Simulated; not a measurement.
# Te4Pt3: relaxation and set-up runs, part 3 of 3

The task: find the equilibrium structure of Te4Pt3, then run the references that a scan would need.

DFT PBE, scalar-relativistic, plane waves, PAW.

**4. A run with other settings**

Contents of input.yaml:

```yaml
crystal:
  lattice:
    - [2.0216807536, 1.1672179273, 12.2085713399]
    - [-2.0216807536, 1.1672179273, 12.2085713399]
    - [0.0, -2.3344358547, 12.2085713399]
  atoms:
    - { symbol: Te, position: [0.4465829869, 0.4465829869, 0.4465829869] }
    - { symbol: Te, position: [0.5534170131, 0.5534170131, 0.5534170131] }
    - { symbol: Te, position: [0.2956084519, 0.2956084519, 0.2956084519] }
    - { symbol: Te, position: [0.7043915481, 0.7043915481, 0.7043915481] }
    - { symbol: Pt, position: [0.0, 0.0, 0.0] }
    - { symbol: Pt, position: [0.146594739, 0.146594739, 0.146594739] }
    - { symbol: Pt, position: [0.853405261, 0.853405261, 0.853405261] }
basis:
  ecutwfc: 420
kpoints:
  mp_grid: { grid: [12, 12, 12] }
hamiltonian:
  xc: pbe
  pseudopotentials: { kind: paw, paw: { folder: soft_1 } }
scf:
  occupations: { method: gaussian, width: 0.1 }
  max_iter: 75
output:
  forces: true
  eigenvalues: true
  stress: true
total_charge: 6
```

On the command line:

```console
$ dft run input.yaml --threads 4 --pin off --max-ram 8192MiB --backend cpu --events-out ev --progress --plain --runs-dir out
```

The log of the run (excerpt; [...] marks lines left out):

```text
Warning: RAYON_NUM_THREADS=4 ignored (pool sized by the plan → 4); use --threads N
[...]
Pseudopotentials: kind: paw
Pseudopotential: Te, paw, valence charge 16, recommended cutoff 420 eV (normal), <dir>
Pseudopotential: Pt, paw, valence charge 18, recommended cutoff 420 eV (normal), <dir>
Functional definition: PBE
[...]
Crystal: 7 atoms, lattice volume = 172.854 Å³
[...]
  atom   4  Te     0.00000000     0.00000000    -0.53883798
  atom   5  Pt    -0.00000000     0.00000000     0.00000000
  atom   6  Pt     0.00000000     0.00000000    -0.23691398
  atom   7  Pt     0.00000000    -0.00000000     0.23691398
[...]
--- Stress (GPa, compression-positive) ---
       -4.330544      -0.000000      -0.000000
       -0.000000      -4.330544      -0.000000
       -0.000000      -0.000000      -1.393728
  P = ⅓ Tr σ = -3.3516 GPa (-33.516 kbar)
--- Band table (eV; the first three rows and the last of 189) ---
[...]
```

Run time: 68 s. Hardware: 4 threads of Arm Neoverse N1, shared host; peak memory 1.6 GiB.

**5. A look at that input**

The program finished normally. That alone doesn't make the input a sound one.

Look at the input: total_charge is 6. The typed charge changes the electron count, so this is no longer the system that was meant.

The way back: delete total_charge (the default then holds).

| run | ending | energy change | pressure (GPa) | gap (eV) | force (eV/Å) | cycles | time |
| --- | --- | --- | --- | --- | --- | --- | --- |
| step 3 | converged | - | 0.0 | 0.00 | 0.00 | - | 6.6 min |
| altered | converged | not comparable | -3.4 | 0.00 | 0.54 | 12 | 68 s |

A change of charge puts the total energy on another scale; the pressure goes from 0.0 to -3.4 GPa and the largest force goes from 0.00 to 0.54 eV/Å. A charged periodic cell is neutralised by a uniform background, so its energy and pressure also depend on the cell's size.

**6. H set at the widest place of the plane, host rigid**

Contents of input.yaml:

```yaml
crystal:
  lattice:
    - [2.0216807536, 1.1672179273, 12.2085713399]
    - [-2.0216807536, 1.1672179273, 12.2085713399]
    - [0.0, -2.3344358547, 12.2085713399]
  atoms:
    - { symbol: Te, position: [0.4465829869, 0.4465829869, 0.4465829869] }
    - { symbol: Te, position: [0.5534170131, 0.5534170131, 0.5534170131] }
    - { symbol: Te, position: [0.2956084519, 0.2956084519, 0.2956084519] }
    - { symbol: Te, position: [0.7043915481, 0.7043915481, 0.7043915481] }
    - { symbol: Pt, position: [0.0, 0.0, 0.0] }
    - { symbol: Pt, position: [0.146594739, 0.146594739, 0.146594739] }
    - { symbol: Pt, position: [0.853405261, 0.853405261, 0.853405261] }
    - { symbol: H, position: [0.0754852374, 1.0754852374, 1.0754852374] }
basis:
  ecutwfc: 420
kpoints:
  mp_grid: { grid: [9, 9, 9] }
hamiltonian:
  xc: pbe
  pseudopotentials: { kind: paw, paw: { folder: soft_1 } }
scf:
  occupations: { method: gaussian, width: 0.15 }
output:
  forces: true
  stress: true
  eigenvalues: true
  write_density: true
  write_potential: true
  elf: true
  volumetric_format: npy
```

On the command line:

```console
$ dft run input.yaml --threads 4 --pin off --max-ram 8192MiB --backend cpu --events-out ev --progress --plain --runs-dir out
```

The log of the run:

```text
Warning: RAYON_NUM_THREADS=4 ignored (pool sized by the plan → 4); use --threads N
basis.fft_grid_basis auto: the FFT boxes are laid along the combinations [[1, -1, 0], [0, 1, 0], [0, -1, 1]] of the cell's own vectors, 4.043, 12.430 and 4.043 Å long. The dense box has 30×90×30 points. Along the cell's own vectors, as sized, it would have 90×90×90, 9.00 times as many. Of the 6 symmetry operations that the crystal satisfies within crystal.symmetry.tolerance (time reversal apart; of a slab, those that keep its plane) the dense box along the cell's own vectors carries 6, and the one as laid loses 4 of those. basis.fft_grid_basis: typed keeps the cell's own vectors: state it where this run's energies or levels are differenced outside the engine with another run's, or held beside a run that keeps those vectors. Those combinations have planes normal to reciprocal vector 3, as the cell's own vectors have. Each planar average written beside output.write_density, output.write_potential has a row for each plane of the box: 30. The volumetric files lie along those combinations, not along the cell's own vectors: a cube or XSF file states them, and fields.json those of NumPy files.
[... 4 set-up lines as earlier in the session ...]
Pseudopotential: H, paw, valence charge 1, recommended cutoff 420 eV (normal), <dir>
[... 5 set-up lines as earlier in the session ...]
Crystal: 8 atoms, lattice volume = 172.854 Å³
Basis set: ecut = 420 eV, 3371 PW (Γ), FFT grids on a1−a2, a2, −a2+a3, exchange–correlation on 60×180×60 points (8 copies of the dense FFT grid, shifted against one another)
Bands: 72, of which v1, the nominal top of the filled ones, is band 60 counted from 1 (59 counted from 0)
Symmetry: 6 space group operations
Space group: R3m (ITA 160), of the structure as read, at distance tolerance 5.6e-5 Å
k-points: 85 of 729 (time reversal used)
[... 2 set-up lines as earlier in the session ...]
Non-local potential: H, projectors of the file, l = 0: 2, l = 1: 1
[... 3 set-up lines as earlier in the session ...]
PAW one-centre angular grid: H, 110 points (default); XC on 64 Gauss nodes
Initial density: superposition of atomic densities (chi_scale 0.1, normalization cell), built separately for each of the 2 bonded fragments (scf.initial_density.interfragment_charge_transfer: auto; true builds it for the cell as a whole; a typed value also counts as a typed key of the start: scf.initial_density.chi_scale says what that changes, if anything)
[... 2 set-up lines as earlier in the session ...]
SCF iter   1: F=—  HF=-65513.790663 eV  |F-HF|=—  |Δ(HF+E_count)|=         —  Δρ=8.16e-2  dr2=2.55e1  ethr=3.10e-3  ⟨swp⟩=8.3  Hψ=25549  notcnv=0  defer=31
preconditioner: auto → Kerker (q_TF=auto, 2.564 Å⁻¹)  [metal: Δε(μ)=0.014 eV  Ē_g=8.268 eV  σ=0.150 eV  W_gap=0.05  n_scr=50 (ndim 8)  ℏωp=20.9 eV  f_vac=0.007  D(μ)=3.63/eV (n_scr^D=24)]
SCF iter   2: F=—  HF=-65511.578074 eV  |F-HF|=—  |Δ(HF+E_count)|=    2.21e0  Δρ=4.03e-2  dr2=8.32e0  ethr=3.10e-3  ⟨swp⟩=2.4  Hψ=8991  notcnv=0  defer=500
SCF iter   3: F=—  HF=-65510.830436 eV  |F-HF|=—  |Δ(HF+E_count)|=   7.48e-1  Δρ=5.96e-3  dr2=6.49e-1  ethr=3.10e-3  ⟨swp⟩=2.2  Hψ=7786  notcnv=0  defer=500
SCF iter   4: F=—  HF=-65510.799395 eV  |F-HF|=—  |Δ(HF+E_count)|=   3.10e-2  Δρ=1.88e-3  dr2=7.79e-2  ethr=5.45e-4  ⟨swp⟩=1.4  Hψ=7106  notcnv=0  defer=475
SCF iter   5: F=—  HF=-65510.793762 eV  |F-HF|=—  |Δ(HF+E_count)|=   5.63e-3  Δρ=7.47e-4  dr2=1.17e-2  ethr=6.54e-5  ⟨swp⟩=1.1  Hψ=5642  notcnv=0  defer=475
SCF iter   6: F=—  HF=-65510.792871 eV  |F-HF|=—  |Δ(HF+E_count)|=   8.91e-4  Δρ=3.28e-4  dr2=6.14e-4  ethr=9.83e-6  ⟨swp⟩=1.5  Hψ=5713  notcnv=0  defer=475
SCF iter   7: F=—  HF=-65510.792854 eV  |F-HF|=—  |Δ(HF+E_count)|=   1.71e-5  Δρ=1.44e-4  dr2=7.01e-5  ethr=5.16e-7  ⟨swp⟩=2.0  Hψ=9648  notcnv=0  defer=475
SCF iter   8: F=—  HF=-65510.792943 eV  |F-HF|=—  |Δ(HF+E_count)|=   8.89e-5  Δρ=4.61e-5  dr2=8.17e-6  ethr=5.89e-8  ⟨swp⟩=2.0  Hψ=7971  notcnv=0  defer=475
SCF iter   9: F=—  HF=-65510.792945 eV  |F-HF|=—  |Δ(HF+E_count)|=   2.23e-6  Δρ=1.46e-5  dr2=8.37e-7  ethr=6.86e-9  ⟨swp⟩=2.0  Hψ=7951  notcnv=0  defer=475
SCF iter  10: F=—  HF=-65510.792945 eV  |F-HF|=—  |Δ(HF+E_count)|=   1.74e-7  Δρ=5.03e-6  dr2=1.07e-7  ethr=8.40e-11  ⟨swp⟩=18.5  Hψ=51681  notcnv=0
SCF iter  11: F=-65510.792945 eV  HF=-65510.792945 eV  |F-HF|=5.27e-9  |Δ(HF+E_count)|=   1.32e-8  Δρ=1.78e-6  dr2=1.40e-8  ethr=8.40e-11  ⟨swp⟩=8.2  Hψ=34554  notcnv=0
SCF 1 converged in 11 iterations: F = -65510.792945 eV  dr2 = 1.40e-8
SCF converged after 11 iterations
Free energy (F): -65510.792945 eV
Harris-Foulkes:  -65510.792945 eV  (|F-HF|=5.27e-9)
Internal energy: -65510.752342 eV  (E = F + TS)
E sigma→0 (E₀):  -65510.772644 eV
Entropy (-TS):   -0.040603 eV (-5.075 meV/atom)
Fermi energy:    13.400825 eV
--- Per-component energies (eV) ---
  E_band       = -1710.056354
  E_kinetic    = 2492.338920
  E_local      = -13509.501801  (includes V_loc(G=0)·N_el)
  E_nonlocal   = 870.961127
  E_hartree    = 6100.277437
  E_xc         = -1196.631751
  E_vxc        = -1234.483625  (∫ρ·V_xc dr)
  E_paw        = -47132.870697  (= ΣΔE_a)
  E_vpaw       = -2529.931327  (= ΣTr[D̂ρ^β])
  E_aug_tail   = 0.002932  (compensation charges beyond the density's cutoff)
  E_ewald      = -13135.328510
  E_smearing   = -0.040603  (= −TS)
  E_closure    = -0.000000  (closes the sum)
  Σ components = -65510.792945   (vs F -65510.792945, Δ=0.00e0)
--- Forces (eV/Å), atoms counted from 1 ---
  atom   1  Te     0.00000000     0.00000000    -0.12764755
  atom   2  Te    -0.00000000    -0.00000000     0.08677848
  atom   3  Te     0.00000000    -0.00000000     0.01497733
  atom   4  Te    -0.00000000    -0.00000000     0.19412497
  atom   5  Pt     0.00000000     0.00000000    -0.05495265
  atom   6  Pt     0.00000000     0.00000000    -0.21383232
  atom   7  Pt    -0.00000000     0.00000000    -0.08323650
  atom   8  H     -0.00000000    -0.00000000     0.18377886
  max |Σ_I F_I| component: 9.37e-6 eV/Å
--- Stress (GPa, compression-positive) ---
        1.554562      -0.000000       0.000000
       -0.000000       1.554562       0.000000
        0.000000       0.000000      -0.793502
  P = ⅓ Tr σ = 0.7719 GPa (7.719 kbar)
--- Band table (eV; the first three rows and the last of 85) ---
  k-point 0: bands = ["-85.6359", "-85.1524", "-85.0934", "-39.8180", "-39.8180", "-39.7427", "-39.4050", "-39.4050", "-39.2720", "-39.2720", "-39.2332", "-39.1357", "-24.2323", "-24.2323", "-24.1894", "-24.1894", "-24.1769", "-24.1370", "-24.1370", "-24.1240", "-24.1240", "-24.1232", "-23.9996", "-23.9996", "-23.9953", "-23.9953", "-23.9921", "-23.9909", "-23.9909", "-23.9699", "-23.9699", "-23.9597", "-0.1622", "0.6199", "0.8854", "2.2221", "6.5571", "7.9795", "7.9795", "8.0188", "8.0188", "8.3826", "8.5902", "8.5902", "8.6719", "9.8081", "9.8081", "10.2969", "10.2969", "11.1608", "11.2366", "11.3764", "11.3764", "11.5257", "12.7089", "12.7089", "13.3050", "13.9314", "13.9314", "14.3659", "15.1639", "15.1639", "15.4172", "15.4172", "15.7178", "16.7505", "18.0289", "18.3675", "19.1107", "19.1107", "19.3366", "19.5540"]
  k-point 1: bands = ["-85.6359", "-85.1522", "-85.0935", "-39.8183", "-39.8181", "-39.7427", "-39.4065", "-39.4050", "-39.2834", "-39.2707", "-39.2222", "-39.1358", "-24.2324", "-24.2320", "-24.1895", "-24.1893", "-24.1767", "-24.1370", "-24.1366", "-24.1241", "-24.1240", "-24.1230", "-23.9996", "-23.9993", "-23.9954", "-23.9950", "-23.9918", "-23.9910", "-23.9907", "-23.9700", "-23.9698", "-23.9595", "-0.0348", "0.7213", "0.9721", "2.2184", "6.6860", "7.7785", "8.0153", "8.0265", "8.0626", "8.3412", "8.5948", "8.7475", "8.7738", "9.6631", "9.7392", "10.0764", "10.1383", "10.8409", "11.2124", "11.3764", "11.5183", "11.6134", "12.2977", "12.5713", "12.7787", "13.6394", "13.8890", "14.1889", "14.6492", "14.8244", "15.2716", "15.6363", "15.9532", "17.4377", "17.9023", "18.5579", "18.9728", "19.1414", "19.1607", "20.0305"]
  k-point 2: bands = ["-85.6359", "-85.1519", "-85.0938", "-39.8192", "-39.8183", "-39.7426", "-39.4099", "-39.4048", "-39.3026", "-39.2677", "-39.2041", "-39.1364", "-24.2326", "-24.2312", "-24.1898", "-24.1892", "-24.1764", "-24.1370", "-24.1358", "-24.1244", "-24.1238", "-24.1224", "-23.9996", "-23.9987", "-23.9958", "-23.9943", "-23.9916", "-23.9908", "-23.9904", "-23.9703", "-23.9695", "-23.9590", "0.3260", "0.9992", "1.2053", "2.2006", "6.9903", "7.4726", "7.7261", "8.1043", "8.2107", "8.3752", "8.6108", "8.9170", "9.1614", "9.1649", "9.6293", "9.8166", "9.9102", "10.2960", "10.9528", "11.2470", "11.3103", "11.6479", "11.8032", "12.1630", "12.2496", "12.9129", "13.4199", "13.4274", "14.5173", "14.6537", "14.9220", "15.4201", "16.0919", "17.0291", "17.8458", "18.5517", "19.4837", "19.6986", "19.7371", "20.3340"]
  k-point 84: bands = ["-85.6359", "-85.1522", "-85.0935", "-39.8183", "-39.8181", "-39.7427", "-39.4065", "-39.4050", "-39.2834", "-39.2707", "-39.2222", "-39.1358", "-24.2324", "-24.2320", "-24.1895", "-24.1893", "-24.1767", "-24.1370", "-24.1366", "-24.1241", "-24.1240", "-24.1230", "-23.9996", "-23.9993", "-23.9954", "-23.9950", "-23.9918", "-23.9910", "-23.9907", "-23.9700", "-23.9698", "-23.9595", "0.0241", "0.4502", "1.3256", "2.0468", "7.0287", "7.5032", "8.0052", "8.0642", "8.0739", "8.1141", "8.4513", "8.7472", "9.0446", "9.6575", "9.7353", "10.0031", "10.1406", "10.7614", "11.3523", "11.3740", "11.5528", "11.7859", "12.2171", "12.6120", "12.8436", "13.6516", "13.7109", "14.0883", "14.6452", "15.0399", "15.1869", "15.3567", "16.0950", "17.5285", "18.1000", "18.4216", "18.8591", "19.3681", "19.5163", "19.6151"]
```

Wall time 81 s (4 threads of Arm Neoverse N1, shared host); peak memory 1 GiB.

The maps below are laid out on this run's own conventional cell (a, b, c = 4.043, 4.043, 36.626 Å).

Density in a lattice plane of the grid's cell (edges 4.04 and 36.63 Å, at 0.000 of the third edge), which holds Te and Pt and H.

Ten even steps from '0' (0.05 e/Å³) to '9' (16.96 e/Å³):
```
000000
000000
620002
000000
000000
910001
000000
000000
910001
000000
910001
000000
000000
910001
000000
000000
620002
000000
000000
620002
```
Columns run along the first of these edges and rows up along the second, over one cell in 6 and 20 even steps from the bottom left corner. Atoms in the plane (fractional): Te at (1.00, 0.45), Te at (0.00, 0.55), Te at (0.00, 0.30), Te at (0.00, 0.70), Pt at (0.00, 0.00), Pt at (1.00, 0.15), Pt at (0.00, 0.85), H at (1.00, 0.08).

ELF in the same plane.

Values, 12 rows by 6 columns:
```
0.03 0.05 0.19 0.30 0.19 0.05
0.57 0.34 0.25 0.22 0.25 0.34
0.37 0.15 0.15 0.24 0.15 0.15
0.31 0.29 0.27 0.30 0.27 0.29
0.67 0.67 0.20 0.06 0.20 0.67
0.06 0.11 0.25 0.34 0.25 0.11
0.67 0.63 0.16 0.11 0.16 0.63
0.33 0.31 0.27 0.30 0.27 0.31
0.39 0.17 0.18 0.40 0.18 0.17
0.56 0.34 0.25 0.22 0.25 0.34
0.99 0.61 0.16 0.26 0.16 0.61
0.62 0.54 0.27 0.17 0.27 0.54
```
Columns run along the first of these edges and rows up along the second, over one cell in 6 and 12 even steps from the bottom left corner. Atoms in the plane (fractional): Te at (1.00, 0.45), Te at (0.00, 0.55), Te at (0.00, 0.30), Te at (0.00, 0.70), Pt at (0.00, 0.00), Pt at (1.00, 0.15), Pt at (0.00, 0.85), H at (1.00, 0.08).

Both are smooth fields of the valence electrons: close to the nuclei they are not physical.

The highest ELF values outside the cores: 1.00 at H; 0.75 beside Te, off the lines to its neighbours, 1.4 Å from Te; 0.61 on the Te–Pt line, 1.2 Å from Te.

**7. Variant: starting moments, chi_scale 0.1, accuracy medium, spin_polarized true, ecutwfc left out**

Contents of input.yaml:

```yaml
crystal:
  lattice:
    - [2.0216807536, 1.1672179273, 12.2085713399]
    - [-2.0216807536, 1.1672179273, 12.2085713399]
    - [0.0, -2.3344358547, 12.2085713399]
  atoms:
    - { symbol: Te, position: [0.4465829869, 0.4465829869, 0.4465829869], spin: 0.2 }
    - { symbol: Te, position: [0.5534170131, 0.5534170131, 0.5534170131], spin: 0.2 }
    - { symbol: Te, position: [0.2956084519, 0.2956084519, 0.2956084519], spin: 0.2 }
    - { symbol: Te, position: [0.7043915481, 0.7043915481, 0.7043915481], spin: 0.2 }
    - { symbol: Pt, position: [0.0, 0.0, 0.0], spin: 0.2 }
    - { symbol: Pt, position: [0.146594739, 0.146594739, 0.146594739], spin: 0.2 }
    - { symbol: Pt, position: [0.853405261, 0.853405261, 0.853405261], spin: 0.2 }
    - { symbol: H, position: [0.0754852374, 1.0754852374, 1.0754852374], spin: 0.2 }
kpoints:
  mp_grid: { grid: [9, 9, 9] }
hamiltonian:
  xc: pbe
  pseudopotentials: { kind: paw, paw: { folder: soft_1 } }
scf:
  occupations: { method: gaussian, width: 0.15 }
  initial_density: { chi_scale: 0.1 }
output:
  forces: true
  eigenvalues: true
  stress: true
accuracy: medium
magnetization:
  spin_polarized: true
```

On the command line:

```console
$ dft run input.yaml --threads 4 --pin off --max-ram 8192MiB --backend cpu --events-out ev --progress --plain --runs-dir out
```

The log of the run (excerpt; [...] marks lines left out):

```text
Warning: RAYON_NUM_THREADS=4 ignored (pool sized by the plan → 4); use --threads N
[...]
[... 5 set-up lines as earlier in the session ...]
[...]
Crystal: 8 atoms, lattice volume = 172.854 Å³
[...]
WARN: the starting moments were not kept: the SCF closed with an absolute magnetisation of 2.5e-5 μB, where they sum to 1.6 μB in size (8 sites). That is at most 0.1 of that sum. Measured as dr2_m measures the in/out step, that magnetisation stands 2.2e-10 eV from none, at or under the [...]
  atom   2  Te    -0.00000000    -0.00000000     0.08675108
  atom   3  Te     0.00000000    -0.00000000     0.01498292
  atom   4  Te    -0.00000000    -0.00000000     0.19411409
  atom   5  Pt     0.00000000     0.00000000    -0.05496399
  atom   6  Pt     0.00000000     0.00000000    -0.21389178
  atom   7  Pt    -0.00000000     0.00000000    -0.08318573
  atom   8  H     -0.00000000    -0.00000000     0.18380082
[...]
--- Stress (GPa, compression-positive) ---
        1.554467      -0.000000       0.000000
       -0.000000       1.554467       0.000000
        0.000000       0.000000      -0.793565
  P = ⅓ Tr σ = 0.7718 GPa (7.718 kbar)
--- Band table (eV; the first three rows and the last of 170) ---
[...]
```

Wall time 2.8 min (4 threads of Arm Neoverse N1, shared host); peak memory 1.6 GiB.

| run | ending | energy change | pressure (GPa) | gap (eV) | force (eV/Å) | cycles | time |
| --- | --- | --- | --- | --- | --- | --- | --- |
| step 6 | converged | 0 | 0.8 | 0.00 | 0.21 | 11 | 81 s |
| variant | converged | 0.0 meV/atom | 0.8 | 0.00 | 0.21 | 16 | 2.8 min |

With the changed spin polarisation, start and accuracy level the energy stays within 0.5 meV/atom: no moment survives, so both runs end on the same non-magnetic state.

**8. Results**

This closing draws on all 3 parts. Changes of volume or cell count from the first structure of part 1.

```
                                                                                                                 quantity                                                                        value
                                                                                              relaxed cell (conventional)  a = 4.043 Å, b = 4.043 Å, c = 36.626 Å, α = 90.00°, β = 90.00°, γ = 120.00°
                                                                                                     space group (0.01 Å)                                                               R-3m (No. 166)
                                                                                                                   volume                                                                24.69 Å³/atom
                                                                                                          gap on the mesh                                                                 none (metal)
                                                                         step 4, run with total_charge 6 (against step 3)                                 converged, 12 SCF cycles; not a sound result
step 7, run with starting moments, chi_scale 0.1, accuracy medium, spin_polarized true, ecutwfc left out (against step 6)                                                                 0.0 meV/atom
```

Relaxation raised the volume by 6.4 %. Against the measured lattice constant a of Te4Pt3, 3.99 Å (“Unveiling the Mechanisms Ruling the Efficient Hydrogen Evolution Reaction with Mitrofanovite Pt3Te4”, 2021, pmc:8436201), the calculated 4.043 Å is off by +1.3 %. Measured lattice constant c of Te4Pt3: 35.4 Å (“Unveiling the Mechanisms Ruling the Efficient Hydrogen Evolution Reaction with Mitrofanovite Pt3Te4”, 2021, pmc:8436201). This calculation gives 36.626 Å (+3.5 %). That is the cell relaxed with PBE, without thermal expansion or zero-point motion. This level has no dispersion term, which layered crystals need along their stacking axis. Spin-orbit coupling is left out for Pt, Te.
